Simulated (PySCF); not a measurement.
# Sb(23+), Sb(24+): ionisation energy in even-tempered 19s13p8d4f3g

Aim: the ionisation energy of antimony from differences of total energies, at each level of theory, and how far each lands from the tabulated value where there is one.

Program: PySCF 2.14.0. Level of theory: unrestricted determinants in a Gaussian basis, no spin-orbit coupling in the energies. These are calculated values, not measurements, unless marked.

### Step 1. The atom as given

* Element: antimony (Z = 51)
* Basis: an even-tempered Gaussian basis (19 s from 2.7 bohr⁻², ratio 2.5; 13 p from 3.5 bohr⁻², ratio 2.5; 8 d from 3.5 bohr⁻², ratio 2.5; 4 f from 18 bohr⁻², ratio 2.7; 3 g from 27 bohr⁻², ratio 2.7)
* Hamiltonian: the spin-free X2C one-electron Hamiltonian (Gaussian nucleus)
* State 1: Sb(23+): [Ar] 3d10, closed-shell 1S
* State 2: Sb(24+): [Ar] 3d9, 2D determinant
* Methods: UHF, LDA, PBE, PBE0, r2SCAN, B97-3, BLYP, MP2
* Core shells frozen in the correlated runs: outer shells: [Ne] (for Sb(23+))

The outer shells:

Sb23+ [Ar] 3d10
```
[Ar] core
3d [↑↓][↑↓][↑↓][↑↓][↑↓]
```

Sb24+ [Ar] 3d9
```
[Ar] core
3d [↑↓][↑↓][↑↓][↑↓][↑ ]
```

The runs were made by one driver on top of PySCF. The scripts below sum up each run's settings (the driver also hands on starting orbitals that pick excited configurations, and frozen orbitals as a list rather than a count), and the logs come from the driver's own runs. The driver starts from symmetry-adapted Hartree-Fock orbitals, holds the occupation by maximum overlap and uses a logarithmic radial grid for functionals, so a plain start would take other cycles.

The integrals over 153 functions and the set-up took 2 s of CPU time.

### Step 2. Sb(23+)

UHF:

Input file input.py:

```python
from pyscf import gto, scf, dft, mp, cc
mol = gto.M(atom="Sb 0 0 0", charge=23, spin=0, symmetry="D2h",
            basis=gto.etbs([(0, 19, 2.7, 2.5), (1, 13, 3.5, 2.5), (2, 8, 3.5, 2.5), (3, 4, 18, 2.7), (4, 3, 27, 2.7)]),
            nucmod="G")
mf = scf.UHF(mol).sfx2c1e()
mf.irrep_nelec = {'Ag': (5, 5), 'B1g': (1, 1), 'B2g': (1, 1), 'B3g': (1, 1), 'B1u': (2, 2), 'B2u': (2, 2), 'B3u': (2, 2)}
mf.kernel()
```

The program printed:

```text
damping factor = 0
level_shift factor = 0
DIIS = <class 'pyscf.scf.diis.CDIIS'>
diis_start_cycle = 1
diis_space = 10
diis_damp = 0
SCF conv_tol = 1e-09
SCF conv_tol_grad = None
number electrons alpha = 14  beta = 14
cycle= 1 E= -6238.56562815537  delta_E= -3.64e-12  |g|= 2.42e-06  |ddm|= 1.09e-06
converged SCF energy = -6238.56562815537  <S^2> = -5.3290705e-15  2S+1 = 1
```

It used 14 s of CPU time after the integrals (shared host).

Orbital energies by shell (radii are means over both spins):

| shell | electrons | mean orbital energy (eV) | spread (eV) | rms radius (bohr) |
| --- | --- | --- | --- | --- |
| 1s | 2 | -31362.7 | 0 | 0.0325 |
| 2s | 2 | -5457.5 | 0 | 0.132 |
| 2p | 6 | -4969.7 | 0 | 0.118 |
| 3s | 2 | -1632.1 | 0 | 0.347 |
| 3p | 6 | -1468.7 | 0 | 0.346 |
| 3d | 10 | -1223.0 | 0 | 0.321 |

⟨S²⟩ = 0.000, ⟨L²⟩ = 0.00.

Spin-orbit constants on these orbitals (cm⁻¹; bare nucleus, screened nucleus, mean field): 3p 260400, 250200, 245300; 3d 40000, 32160, 31120.

LDA:

input.py differs from the last one in:

```diff
@@ -4,3 +4,3 @@
             nucmod="G")
-mf = scf.UHF(mol).sfx2c1e()
+mf = dft.UKS(mol, xc="LDA,VWN").sfx2c1e()
 mf.irrep_nelec = {'Ag': (5, 5), 'B1g': (1, 1), 'B2g': (1, 1), 'B3g': (1, 1), 'B1u': (2, 2), 'B2u': (2, 2), 'B3u': (2, 2)}
```

The program printed:

```text
damping factor = 0
level_shift factor = 0
DIIS = <class 'pyscf.scf.diis.CDIIS'>
diis_start_cycle = 1
diis_space = 10
diis_damp = 0
SCF conv_tol = 1e-09
SCF conv_tol_grad = None
number electrons alpha = 14  beta = 14
XC functionals = LDA,VWN
    P. A. M. Dirac.,  Math. Proc. Cambridge Philos. Soc. 26, 376 (1930)
    F. Bloch.,  Z. Phys. 57, 545 (1929)
    S. H. Vosko, L. Wilk, and M. Nusair.,  Can. J. Phys. 58, 1200 (1980)
cycle= 1 E= -6233.57817609615  delta_E= -0.0249  |g|= 0.07  |ddm|= 0.0695
cycle= 2 E= -6233.57821517075  delta_E= -3.91e-05  |g|= 0.0184  |ddm|= 0.00312
cycle= 3 E= -6233.57822043005  delta_E= -5.26e-06  |g|= 0.00232  |ddm|= 0.000809
cycle= 4 E= -6233.5782205157  delta_E= -8.57e-08  |g|= 5.13e-06  |ddm|= 8.81e-05
cycle= 5 E= -6233.5782205157  delta_E= 1.82e-12  |g|= 2.64e-07  |ddm|= 2.25e-07
converged SCF energy = -6233.5782205157  <S^2> = -5.3290705e-15  2S+1 = 1
```

It used 2.4 s of CPU time after the integrals (shared host).

PBE:

input.py differs from the last one in:

```diff
@@ -4,3 +4,3 @@
             nucmod="G")
-mf = dft.UKS(mol, xc="LDA,VWN").sfx2c1e()
+mf = dft.UKS(mol, xc="PBE").sfx2c1e()
 mf.irrep_nelec = {'Ag': (5, 5), 'B1g': (1, 1), 'B2g': (1, 1), 'B3g': (1, 1), 'B1u': (2, 2), 'B2u': (2, 2), 'B3u': (2, 2)}
```

The program printed:

```text
damping factor = 0
level_shift factor = 0
DIIS = <class 'pyscf.scf.diis.CDIIS'>
diis_start_cycle = 1
diis_space = 10
diis_damp = 0
SCF conv_tol = 1e-09
SCF conv_tol_grad = None
number electrons alpha = 14  beta = 14
XC functionals = PBE
    J. P. Perdew, K. Burke, and M. Ernzerhof.,  Phys. Rev. Lett. 77, 3865 (1996)
    J. P. Perdew, K. Burke, and M. Ernzerhof.,  Phys. Rev. Lett. 78, 1396 (1997)
    J. P. Perdew, K. Burke, and M. Ernzerhof.,  Phys. Rev. Lett. 77, 3865 (1996)
    J. P. Perdew, K. Burke, and M. Ernzerhof.,  Phys. Rev. Lett. 78, 1396 (1997)
cycle= 1 E= -6239.53646498994  delta_E= -0.0149  |g|= 0.0217  |ddm|= 0.0489
cycle= 2 E= -6239.53647216058  delta_E= -7.17e-06  |g|= 0.00552  |ddm|= 0.0013
cycle= 3 E= -6239.53647273129  delta_E= -5.71e-07  |g|= 0.00114  |ddm|= 0.000286
cycle= 4 E= -6239.53647275017  delta_E= -1.89e-08  |g|= 1.55e-05  |ddm|= 4.01e-05
cycle= 5 E= -6239.53647275017  delta_E= -8.19e-12  |g|= 1.02e-07  |ddm|= 5.81e-07
converged SCF energy = -6239.53647275017  <S^2> = -1.0658141e-14  2S+1 = 1
```

It used 3.1 s of CPU time after the integrals (shared host).

PBE0:

input.py differs from the last one in:

```diff
@@ -4,3 +4,3 @@
             nucmod="G")
-mf = dft.UKS(mol, xc="PBE").sfx2c1e()
+mf = dft.UKS(mol, xc="PBE0").sfx2c1e()
 mf.irrep_nelec = {'Ag': (5, 5), 'B1g': (1, 1), 'B2g': (1, 1), 'B3g': (1, 1), 'B1u': (2, 2), 'B2u': (2, 2), 'B3u': (2, 2)}
```

The program printed:

```text
damping factor = 0
level_shift factor = 0
DIIS = <class 'pyscf.scf.diis.CDIIS'>
diis_start_cycle = 1
diis_space = 10
diis_damp = 0
SCF conv_tol = 1e-09
SCF conv_tol_grad = None
number electrons alpha = 14  beta = 14
XC functionals = PBE0
    C. Adamo and V. Barone.,  J. Chem. Phys. 110, 6158 (1999)
    M. Ernzerhof and G. E. Scuseria.,  J. Chem. Phys. 110, 5029 (1999)
cycle= 1 E= -6239.68576970837  delta_E= -0.00801  |g|= 0.0157  |ddm|= 0.0349
cycle= 2 E= -6239.68577168496  delta_E= -1.98e-06  |g|= 0.00223  |ddm|= 0.000422
cycle= 3 E= -6239.6857717725  delta_E= -8.75e-08  |g|= 0.000663  |ddm|= 0.000131
cycle= 4 E= -6239.68577177944  delta_E= -6.94e-09  |g|= 8.81e-06  |ddm|= 2.48e-05
cycle= 5 E= -6239.68577177944  delta_E= -4.55e-12  |g|= 6.03e-08  |ddm|= 2.5e-07
converged SCF energy = -6239.68577177944  <S^2> = -7.1054274e-15  2S+1 = 1
```

CPU time 6.1 s on a shared host, the integrals not counted.

r2SCAN:

input.py differs from the last one in:

```diff
@@ -4,3 +4,3 @@
             nucmod="G")
-mf = dft.UKS(mol, xc="PBE0").sfx2c1e()
+mf = dft.UKS(mol, xc="R2SCAN").sfx2c1e()
 mf.irrep_nelec = {'Ag': (5, 5), 'B1g': (1, 1), 'B2g': (1, 1), 'B3g': (1, 1), 'B1u': (2, 2), 'B2u': (2, 2), 'B3u': (2, 2)}
```

The program printed:

```text
damping factor = 0
level_shift factor = 0
DIIS = <class 'pyscf.scf.diis.CDIIS'>
diis_start_cycle = 1
diis_space = 10
diis_damp = 0
SCF conv_tol = 1e-09
SCF conv_tol_grad = None
number electrons alpha = 14  beta = 14
XC functionals = R2SCAN
    J. W. Furness, A. D. Kaplan, J. Ning, J. P. Perdew, and J. Sun.,  J. Phys. Chem. Lett. 11, 8208-8215 (2020)
    J. W. Furness, A. D. Kaplan, J. Ning, J. P. Perdew, and J. Sun.,  J. Phys. Chem. Lett. 11, 9248-9248 (2020)
    J. W. Furness, A. D. Kaplan, J. Ning, J. P. Perdew, and J. Sun.,  J. Phys. Chem. Lett. 11, 8208-8215 (2020)
    J. W. Furness, A. D. Kaplan, J. Ning, J. P. Perdew, and J. Sun.,  J. Phys. Chem. Lett. 11, 9248-9248 (2020)
cycle= 1 E= -6240.11137000896  delta_E= -0.00727  |g|= 0.0162  |ddm|= 0.0331
cycle= 2 E= -6240.1113718099  delta_E= -1.8e-06  |g|= 0.00267  |ddm|= 0.000536
cycle= 3 E= -6240.11137193661  delta_E= -1.27e-07  |g|= 0.000719  |ddm|= 0.000147
cycle= 4 E= -6240.11137194453  delta_E= -7.92e-09  |g|= 7.7e-06  |ddm|= 2.71e-05
cycle= 5 E= -6240.11137194453  delta_E= -5.46e-12  |g|= 6.95e-08  |ddm|= 1.92e-07
converged SCF energy = -6240.11137194453  <S^2> = -7.1054274e-15  2S+1 = 1
```

CPU time 8.6 s on a shared host, the integrals not counted.

B97-3:

input.py differs from the last one in:

```diff
@@ -4,3 +4,3 @@
             nucmod="G")
-mf = dft.UKS(mol, xc="R2SCAN").sfx2c1e()
+mf = dft.UKS(mol, xc="HYB_GGA_XC_B97_3").sfx2c1e()
 mf.irrep_nelec = {'Ag': (5, 5), 'B1g': (1, 1), 'B2g': (1, 1), 'B3g': (1, 1), 'B1u': (2, 2), 'B2u': (2, 2), 'B3u': (2, 2)}
```

The program printed:

```text
damping factor = 0
level_shift factor = 0
DIIS = <class 'pyscf.scf.diis.CDIIS'>
diis_start_cycle = 1
diis_space = 10
diis_damp = 0
SCF conv_tol = 1e-09
SCF conv_tol_grad = None
number electrons alpha = 14  beta = 14
XC functionals = HYB_GGA_XC_B97_3
    T. W. Keal and D. J. Tozer.,  J. Chem. Phys. 123, 121103 (2005)
cycle= 1 E= -6239.74449181012  delta_E= -0.00756  |g|= 0.0353  |ddm|= 0.0363
cycle= 2 E= -6239.74449275082  delta_E= -9.41e-07  |g|= 0.000713  |ddm|= 0.000512
cycle= 3 E= -6239.74449275491  delta_E= -4.09e-09  |g|= 0.000182  |ddm|= 1.77e-05
cycle= 4 E= -6239.74449275537  delta_E= -4.61e-10  |g|= 1.08e-05  |ddm|= 7e-06
converged SCF energy = -6239.74449275537  <S^2> = -7.1054274e-15  2S+1 = 1
```

It used 5.1 s of CPU time after the integrals (shared host).

BLYP:

input.py differs from the last one in:

```diff
@@ -4,3 +4,3 @@
             nucmod="G")
-mf = dft.UKS(mol, xc="HYB_GGA_XC_B97_3").sfx2c1e()
+mf = dft.UKS(mol, xc="BLYP").sfx2c1e()
 mf.irrep_nelec = {'Ag': (5, 5), 'B1g': (1, 1), 'B2g': (1, 1), 'B3g': (1, 1), 'B1u': (2, 2), 'B2u': (2, 2), 'B3u': (2, 2)}
```

The program printed:

```text
damping factor = 0
level_shift factor = 0
DIIS = <class 'pyscf.scf.diis.CDIIS'>
diis_start_cycle = 1
diis_space = 10
diis_damp = 0
SCF conv_tol = 1e-09
SCF conv_tol_grad = None
number electrons alpha = 14  beta = 14
XC functionals = BLYP
    A. D. Becke.,  Phys. Rev. A 38, 3098 (1988)
    C. Lee, W. Yang, and R. G. Parr.,  Phys. Rev. B 37, 785 (1988)
    B. Miehlich, A. Savin, H. Stoll, and H. Preuss.,  Chem. Phys. Lett. 157, 200 (1989)
cycle= 1 E= -6240.23355333293  delta_E= -0.0175  |g|= 0.0269  |ddm|= 0.0535
cycle= 2 E= -6240.23356320688  delta_E= -9.87e-06  |g|= 0.00386  |ddm|= 0.00139
cycle= 3 E= -6240.2335635087  delta_E= -3.02e-07  |g|= 0.00124  |ddm|= 0.000234
cycle= 4 E= -6240.23356353391  delta_E= -2.52e-08  |g|= 2.14e-05  |ddm|= 4.87e-05
cycle= 5 E= -6240.23356353392  delta_E= -9.09e-12  |g|= 1.69e-07  |ddm|= 5.6e-07
converged SCF energy = -6240.23356353392  <S^2> = -5.3290705e-15  2S+1 = 1
```

It used 3.1 s of CPU time after the integrals (shared host).

MP2 (outer shells):

input.py differs from the last one in:

```diff
@@ -4,4 +4,5 @@
             nucmod="G")
-mf = dft.UKS(mol, xc="BLYP").sfx2c1e()
+mf = scf.UHF(mol).sfx2c1e()
 mf.irrep_nelec = {'Ag': (5, 5), 'B1g': (1, 1), 'B2g': (1, 1), 'B3g': (1, 1), 'B1u': (2, 2), 'B2u': (2, 2), 'B3u': (2, 2)}
 mf.kernel()
+mp.UMP2(mf, frozen=5).kernel()
```

No log was kept for this step.

CPU time 5.4 s on a shared host, the integrals not counted.

With 18 electrons correlated, the MP2 correlation energy is -0.78214 hartree (-0.25982 same spin, -0.52232 opposite spin); the SCS form gives -0.71339. Largest pairs of shells: 3d-3d -0.4043, 3p-3d -0.2245, 3p-3p -0.0616, 3s-3d -0.0566, 3s-3p -0.0302.

Radial density 4πr²ρ of Sb(23+) at UHF, without picture-change correction:

| r (bohr) | density |
| --- | --- |
| 0.000578 | 1.01 |
| 0.000973 | 2.34 |
| 0.00164 | 5.29 |
| 0.00275 | 11.5 |
| 0.00463 | 23.1 |
| 0.00779 | 41.5 |
| 0.0131 | 60.7 |
| 0.0220 | 65.5 |
| 0.0371 | 56.2 |
| 0.0623 | 71.3 |
| 0.105 | 79.5 |
| 0.176 | 56.1 |
| 0.297 | 63.2 |
| 0.499 | 15.1 |
| 0.839 | 0.184 |
| 1.41 | 8.73e-05 |

(Continued in part 2 of 2.)
